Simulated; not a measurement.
# GeH6SSi: single points with varied inputs

Aim: run GeH6SSi under a spread of inputs, and see what each costs and gives.

Computed with an electronic-structure code, Gaussian basis. Level: the settings change from run to run.

## Step 1: The molecule

An earlier PBE0-D4 in a triple-zeta def2 set relaxation fixed the geometry.

SMILES `S[SiH2][GeH3]`, 9 atoms, charge 0, spin multiplicity 1.

Atoms are counted from 1 here; the program's logs count them from 0.

Bond lengths: S1–Si2 2.143 Å, S1–H4 1.344 Å, Si2–Ge3 2.378 Å, Si2–H5 1.488 Å, Si2–H6 1.485 Å, Ge3–H7 1.539 Å, Ge3–H8 1.539 Å, Ge3–H9 1.536 Å. Angles: Si2–S1–H4 94.8°, S1–Si2–Ge3 110.9°, S1–Si2–H5 111.4°, S1–Si2–H6 104.3°, Ge3–Si2–H5 110.3°, Ge3–Si2–H6 111.1°, H5–Si2–H6 108.7°, Si2–Ge3–H7 111.4°, Si2–Ge3–H8 109.3°, Si2–Ge3–H9 110.3°, H7–Ge3–H8 108.3°, H7–Ge3–H9 109.0°, H8–Ge3–H9 108.5°.

As a file:

```mol
GeH6SSi
  3D, bonds by distance, orders not assigned

  9  8  0  0  0  0  0  0  0  0999 V2000
   -2.0010    1.2964   -0.4957 S   0  0
    0.1028    1.0634   -0.1582 Si  0  0
    0.6141   -1.1613    0.5093 Ge  0  0
   -2.0849    0.2900   -1.3825 H   0  0
    0.8909    1.4336   -1.3648 H   0  0
    0.4093    2.0307    0.9259 H   0  0
    2.1310   -1.3664    0.6672 H   0  0
    0.1020   -2.1426   -0.5602 H   0  0
   -0.0758   -1.4903    1.8418 H   0  0
  1  2  8  0
  2  3  8  0
  1  4  8  0
  2  5  8  0
  2  6  8  0
  3  7  8  0
  3  8  8  0
  3  9  8  0
M  END
```

## Step 2: SVWN5/cc-pVTZ

Options: a grid of angular degree 23, high accuracy.

Input file in.yaml:

```yaml
crystal:
  periodic: [false, false, false]
  atoms:
    - {symbol: S, position_ang: [-2.000962, 1.296366, -0.495739]}
    - {symbol: Si, position_ang: [0.102806, 1.063444, -0.158196]}
    - {symbol: Ge, position_ang: [0.614118, -1.161336, 0.509289]}
    - {symbol: H, position_ang: [-2.084859, 0.290035, -1.382467]}
    - {symbol: H, position_ang: [0.890924, 1.433635, -1.364823]}
    - {symbol: H, position_ang: [0.409347, 2.030747, 0.925948]}
    - {symbol: H, position_ang: [2.130984, -1.366394, 0.667189]}
    - {symbol: H, position_ang: [0.102004, -2.142617, -0.560239]}
    - {symbol: H, position_ang: [-0.075761, -1.490282, 1.841838]}
basis:
  gaussian: {orbitals: cc-pVTZ, final_grid: {core_spheres: 8, valence_spheres: 7, degree: 23}}
hamiltonian: {xc: {name: SVWN5}}
accuracy: high
```

Launch:

```bash
$ dft run in.yaml --threads 2 --pin off --events-out ev --progress --plain --max-ram 4352MiB
```

What it wrote:

```text
Functional definition: SVWN5
  name "SVWN5"
  cite "Dirac, Proc. Camb. Phil. Soc. 26, 376 (1930) doi:10.1017/S0305004100016108"
  cite "Slater, Phys. Rev. 81, 385 (1951) doi:10.1103/PhysRev.81.385"
  cite "Vosko, Wilk & Nusair, Can. J. Phys. 58, 1200 (1980) doi:10.1139/p80-159"
  exchange = slater_x
  correlation = vwn5_c
3357 factors; integrals over basis functions are off by at most 4.6e-9 eV
mean field evaluation 1: about -75173.8830 eV, gradient 2.8e1 eV
mean field evaluation 2: about -75174.6806 eV, gradient 2.4e1 eV
mean field evaluation 4: about -75175.7948 eV, gradient 1.3e0 eV
mean field evaluation 8: about -75175.7926 eV, gradient 4.4e-2 eV
mean field evaluation 16: about -75175.7926 eV, gradient 7.7e-6 eV
mean field -75175.79259501 eV, -2762.6594218842 hartree, gradient 1.1e-8 eV, S^2 0.000000; 0 other end points of the search recorded, 0 dependent functions left out
reference -75175.79259840 eV, -2762.6594220087 hartree; 34, 34 occupied and 161, 161 virtual orbitals, 3357 factors
Total energy: -75175.79259840 eV, -2762.6594220087 hartree
```

Wall time 17 s (2 threads of Arm Neoverse N1, shared host); peak memory 0.83 GiB.

## Step 3: PBE0/def2-mTZVPP

This run has D4 dispersion.

Edit in.yaml of step 2 so:

```diff
@@ -13,4 +13,4 @@
 basis:
-  gaussian: {orbitals: cc-pVTZ, final_grid: {core_spheres: 8, valence_spheres: 7, degree: 23}}
-hamiltonian: {xc: {name: SVWN5}}
-accuracy: high
+  gaussian: {orbitals: def2-mTZVPP}
+hamiltonian: {xc: {name: PBE0}, dispersion: d4}
+output: {forces: true}
```

Launched as before.

What it wrote, cut to the lines that bear on the results:

```text
Functional definition: PBE0
  name "PBE0"
  cite "Adamo & Barone, J. Chem. Phys. 110, 6158 (1999) doi:10.1063/1.478522"
  cite "Perdew, Burke & Ernzerhof, Phys. Rev. Lett. 77, 3865 (1996) doi:10.1103/PhysRevLett.77.3865"
  parent pbe
[...]
1129 factors; integrals over basis functions are off by at most 1.5e-3 eV
[...]
mean field -75315.61169669 eV, -2767.7976790983 hartree, gradient 2.8e-5 eV, S^2 0.000000; 0 other end points of the search recorded, 0 dependent functions left out
[...]
reference -75315.61172620 eV, -2767.7976801827 hartree; 34, 34 occupied and 86, 86 virtual orbitals, 1129 factors
Total energy: -75315.78736630 eV, -2767.8041348372 hartree
Atom 0 at    -2.000962     1.296366    -0.495739 Å, force    -0.141104     0.072141     0.023662 eV/Å
Atom 1 at     0.102806     1.063444    -0.158196 Å, force     0.195678     0.005090     0.036498 eV/Å
Atom 2 at     0.614118    -1.161336     0.509289 Å, force    -0.002167    -0.060588     0.015984 eV/Å
Atom 3 at    -2.084859     0.290035    -1.382467 Å, force    -0.030449    -0.062751    -0.064665 eV/Å
Atom 4 at     0.890924     1.433635    -1.364823 Å, force    -0.017182     0.006884     0.013750 eV/Å
Atom 5 at     0.409347     2.030747     0.925948 Å, force    -0.003919    -0.002701    -0.015090 eV/Å
Atom 6 at     2.130984    -1.366394     0.667189 Å, force    -0.044030     0.005938    -0.004696 eV/Å
Atom 7 at     0.102004    -2.142617    -0.560239 Å, force     0.019115     0.027403     0.036666 eV/Å
Atom 8 at    -0.075761    -1.490282     1.841838 Å, force     0.024058     0.008585    -0.042110 eV/Å
Dipole moment:     0.153117    -0.132280    -0.076377 e Å
```

It took 5.5 s on 2 threads of Arm Neoverse N1, shared host.

Largest force 0.199 eV/Å, dipole 1.04 D.

## Step 4: wB97X-V/aug-cc-pVTZ

Options: density fitting with def2-universal-jkfit.

Edit in.yaml of step 3 so:

```diff
@@ -13,4 +13,4 @@
 basis:
-  gaussian: {orbitals: def2-mTZVPP}
-hamiltonian: {xc: {name: PBE0}, dispersion: d4}
+  gaussian: {orbitals: aug-cc-pVTZ, fitting: {mean_field: def2-universal-jkfit}}
+hamiltonian: {xc: {name: wB97X-V}}
 output: {forces: true}
```

Launched as before.

What it wrote, cut to the lines that bear on the results:

```text
Functional definition: wB97X-V
  name "wB97X-V"
  cite "Mardirossian & Head-Gordon, Phys. Chem. Chem. Phys. 16, 9904 (2014) doi:10.1039/C3CP54374A"
  cite "Becke, J. Chem. Phys. 107, 8554 (1997) doi:10.1063/1.475007"
  cite "Vydrov & Van Voorhis, J. Chem. Phys. 133, 244103 (2010) doi:10.1063/1.3521275"
[...]
      + integral(e_c_pw_opposite_spin*poly(b97_u_opposite, cos0, cos1)) + vv10(b, c)
630 factors; integrals over basis functions are off by at most 1.1e0 eV
630 factors; integrals over basis functions are off by at most 2.4e-3 eV
[...]
mean field -75323.55256985 eV, -2768.0895008044 hartree, gradient 4.3e-5 eV, S^2 0.000000; 0 other end points of the search recorded, 0 dependent functions left out
[...]
reference -75323.55256643 eV, -2768.0895006786 hartree; 34, 34 occupied and 263, 263 virtual orbitals, 630 factors
Total energy: -75323.55256643 eV, -2768.0895006786 hartree
Atom 0 at    -2.000962     1.296366    -0.495739 Å, force    -0.105394    -0.032552    -0.062901 eV/Å
Atom 1 at     0.102806     1.063444    -0.158196 Å, force     0.150301     0.020314     0.057222 eV/Å
Atom 2 at     0.614118    -1.161336     0.509289 Å, force     0.015318    -0.110815     0.022591 eV/Å
Atom 3 at    -2.084859     0.290035    -1.382467 Å, force    -0.031724     0.021098     0.010726 eV/Å
Atom 4 at     0.890924     1.433635    -1.364823 Å, force    -0.016611     0.001736    -0.004829 eV/Å
Atom 5 at     0.409347     2.030747     0.925948 Å, force     0.013287     0.004995     0.002505 eV/Å
Atom 6 at     2.130984    -1.366394     0.667189 Å, force    -0.087553     0.022064    -0.009669 eV/Å
Atom 7 at     0.102004    -2.142617    -0.560239 Å, force     0.025536     0.051492     0.054446 eV/Å
Atom 8 at    -0.075761    -1.490282     1.841838 Å, force     0.036839     0.021668    -0.070091 eV/Å
Dipole moment:     0.157986    -0.127684    -0.071458 e Å
```

Wall time 41 s (2 threads of Arm Neoverse N1, shared host); peak memory 1 GiB.

Largest force 0.162 eV/Å, dipole 1.03 D.

## Step 5: RPA/aug-cc-pVTZ

Edit in.yaml of step 4 so:

```diff
@@ -13,4 +13,4 @@
 basis:
-  gaussian: {orbitals: aug-cc-pVTZ, fitting: {mean_field: def2-universal-jkfit}}
-hamiltonian: {xc: {name: wB97X-V}}
-output: {forces: true}
+  gaussian: {orbitals: aug-cc-pVTZ}
+hamiltonian: {xc: {name: HF}}
+correlation: {method: rpa}
```

Launched as before.

What it wrote:

```text
Functional definition: HF
  name "HF"
  cite "Fock, Z. Phys. 61, 126 (1930) doi:10.1007/BF01340294"
  parent pbe
  exchange = exact_x
  correlation = 0
1671 factors; integrals over basis functions are off by at most 1.2e-3 eV
mean field evaluation 1: about -75249.3244 eV, gradient 1.6e1 eV
mean field evaluation 2: about -75249.4365 eV, gradient 1.6e1 eV
mean field evaluation 4: about -75250.8837 eV, gradient 2.2e0 eV
mean field evaluation 8: about -75250.9046 eV, gradient 1.5e-1 eV
mean field -75250.90470574 eV, -2765.4197410406 hartree, gradient 1.0e-6 eV, S^2 0.000000; 0 other end points of the search recorded, 0 dependent functions left out
19 core orbitals not correlated: weight in the atoms' cores, before any rotation towards them, 1.000 or more for the frozen orbitals, at most 0.000 for the correlated occupied ones
reference -75250.90470574 eV, -2765.4197410406 hartree; 15, 15 occupied and 263, 263 virtual orbitals, 1671 factors
Total energy: -75269.04937147 eV, -2766.0865452073 hartree
```

Wall time 23 s (2 threads of Arm Neoverse N1, shared host); peak memory 1 GiB.

## Step 6: PBE0-DH/6-31G*

Options: charge +1, multiplicity 2, density fitting with def2-universal-jkfit, high accuracy.

Edit in.yaml of step 5 so:

```diff
@@ -13,4 +13,7 @@
 basis:
-  gaussian: {orbitals: aug-cc-pVTZ}
-hamiltonian: {xc: {name: HF}}
-correlation: {method: rpa}
+  gaussian: {orbitals: "6-31G*", fitting: {mean_field: def2-universal-jkfit}}
+total_charge: 1
+magnetization: {spin_polarized: true, initial_magnetization: 1}
+hamiltonian: {xc: {name: PBE0-DH}}
+accuracy: high
+output: {forces: true}
```

Same command.

What it wrote, cut to the lines that bear on the results:

```text
Functional definition: PBE0-DH
  name "PBE0-DH"
  cite "Brémond & Adamo, J. Chem. Phys. 135, 024106 (2011) doi:10.1063/1.3604569"
  cite "Perdew, Burke & Ernzerhof, Phys. Rev. Lett. 77, 3865 (1996) doi:10.1103/PhysRevLett.77.3865"
[...]
630 factors; integrals over basis functions are off by at most 7.8e-2 eV
[...]
mean field -75290.97045187 eV, -2766.8921300535 hartree, gradient 5.8e-8 eV, S^2 0.760584; 2 other end points of the search recorded, 0 dependent functions left out
19 core orbitals not correlated: weight in the atoms' cores, before any rotation towards them, 1.000 or more for the frozen orbitals, at most 0.000 for the correlated occupied ones
reference -75290.97045399 eV, -2766.8921301314 hartree; 15, 14 occupied and 51, 52 virtual orbitals, 630 factors
second order -15.05825733 eV of doubles, -0.00000000 eV of singles
[...]
Total energy: -75292.85273616 eV, -2766.9613027251 hartree
Atom 0 at    -2.000962     1.296366    -0.495739 Å, force    -0.071955    -0.354928     0.017425 eV/Å
Atom 1 at     0.102806     1.063444    -0.158196 Å, force     0.962665     1.250560     0.435813 eV/Å
Atom 2 at     0.614118    -1.161336     0.509289 Å, force     0.048850    -1.813765     0.432779 eV/Å
Atom 3 at    -2.084859     0.290035    -1.382467 Å, force    -0.175892     0.132478    -0.234151 eV/Å
Atom 4 at     0.890924     1.433635    -1.364823 Å, force    -0.322559    -0.248329    -0.168470 eV/Å
Atom 5 at     0.409347     2.030747     0.925948 Å, force    -0.213504    -0.125657    -0.155735 eV/Å
Atom 6 at     2.130984    -1.366394     0.667189 Å, force    -0.089771     0.523319    -0.146635 eV/Å
Atom 7 at     0.102004    -2.142617    -0.560239 Å, force    -0.066132     0.308992    -0.068756 eV/Å
Atom 8 at    -0.075761    -1.490282     1.841838 Å, force    -0.071702     0.327329    -0.112270 eV/Å
Dipole moment:    -0.417359     0.431131    -0.429620 e Å
```

It took 43 s on 2 threads of Arm Neoverse N1, shared host.

Largest force 1.865 eV/Å, ⟨S²⟩ 0.761.

(Part 1 of 2 ends here.)
